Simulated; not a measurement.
# Ge: nanowires

Computed with an electronic-structure code (DFT PBE, scalar-relativistic, plane waves, PAW, unless a step's input says otherwise).

**1. The structure to begin with**

It takes space group Fd-3m (No. 227, cubic). Conventional cell: a = 5.761 Å, b = 5.761 Å, c = 5.761 Å, α = 90.00°, β = 90.00°, γ = 90.00°. Ge (site symmetry -43m) has 4 Ge at 2.49 Å as nearest neighbours.

As a file:

```
CELL_PARAMETERS angstrom
0.00000 2.88054 2.88054
2.88054 0.00000 2.88054
2.88054 2.88054 0.00000
ATOMIC_POSITIONS crystal
Ge 0.00000 0.00000 0.00000
Ge 0.25000 0.25000 0.25000
```

It is the result of an earlier relaxation at this level (volume 23.90 Å³/atom; gap on the mesh: none (metal)).

**2. Next: the [001] wire, 15 host atoms a period**

The wire is cut from the relaxed crystal, periodic along c with vacuum across. Atoms and period relax; energies count from the bulk, -4294.9839 eV an atom.

The cell holds 15 Ge: a = 16.200 Å, b = 17.900 Å, c = 5.761 Å, α = 90.00°, β = 90.00°, γ = 90.00°.

**3. Relaxation**

Pressure and volume refer to the whole cell with its vacuum; only the period along c may change.

The input, input.yaml:

```yaml
crystal:
  lattice:
    - [16.2, 0.0, 0.0]
    - [0.0, 17.9, 0.0]
    - [0.0, 0.0, 5.7610729042]
  atoms:
    - { symbol: Ge, position: [0.2777363849, 0.5, 0.5], spin: 0.3 }
    - { symbol: Ge, position: [0.6333581691, 0.5, 0.5], spin: 0.3 }
    - { symbol: Ge, position: [0.3666418309, 0.4195380879, 0.25], spin: 0.3 }
    - { symbol: Ge, position: [0.7222636151, 0.4195380879, 0.25], spin: 0.3 }
    - { symbol: Ge, position: [0.6333581691, 0.3390761759, 0.0], spin: 0.3 }
    - { symbol: Ge, position: [0.6333581691, 0.6609238241, 0.0], spin: 0.3 }
    - { symbol: Ge, position: [0.3666418309, 0.5804619121, 0.75], spin: 0.3 }
    - { symbol: Ge, position: [0.7222636151, 0.5804619121, 0.75], spin: 0.3 }
    - { symbol: Ge, position: [0.455547277, 0.5, 0.0], spin: 0.3 }
    - { symbol: Ge, position: [0.544452723, 0.4195380879, 0.75], spin: 0.3 }
    - { symbol: Ge, position: [0.544452723, 0.7413857362, 0.75], spin: 0.3 }
    - { symbol: Ge, position: [0.455547277, 0.3390761759, 0.5], spin: 0.3 }
    - { symbol: Ge, position: [0.455547277, 0.6609238241, 0.5], spin: 0.3 }
    - { symbol: Ge, position: [0.544452723, 0.2586142638, 0.25], spin: 0.3 }
    - { symbol: Ge, position: [0.544452723, 0.5804619121, 0.25], spin: 0.3 }
basis:
  ecutwfc: 420
kpoints:
  mp_grid: { grid: [1, 1, 6] }
hamiltonian:
  xc: pbe
scf:
  occupations: { method: gaussian, width: 0.05 }
  lower_state_search: "off"
output:
  forces: true
  stress: true
  eigenvalues: true
  populations: true
  write_density: true
  write_potential: true
  elf: true
  volumetric_format: npy
magnetization:
  spin_polarized: true
relax:
  adjacent_minimum: "off"
  f_tol: 0.02
  max_steps: 45
  cell: { fix: [a, b, alpha, beta, gamma], stress_tol: 0.03 }
```

Started as:

```console
dft run input.yaml --threads 4 --pin off --max-ram 9216MiB --backend cpu --events-out ev --progress --plain --runs-dir out
```

What time and memory should one allow on 4 threads of Arm Neoverse V1, shared host?

About 28 min, with a peak of 4.5 GiB.
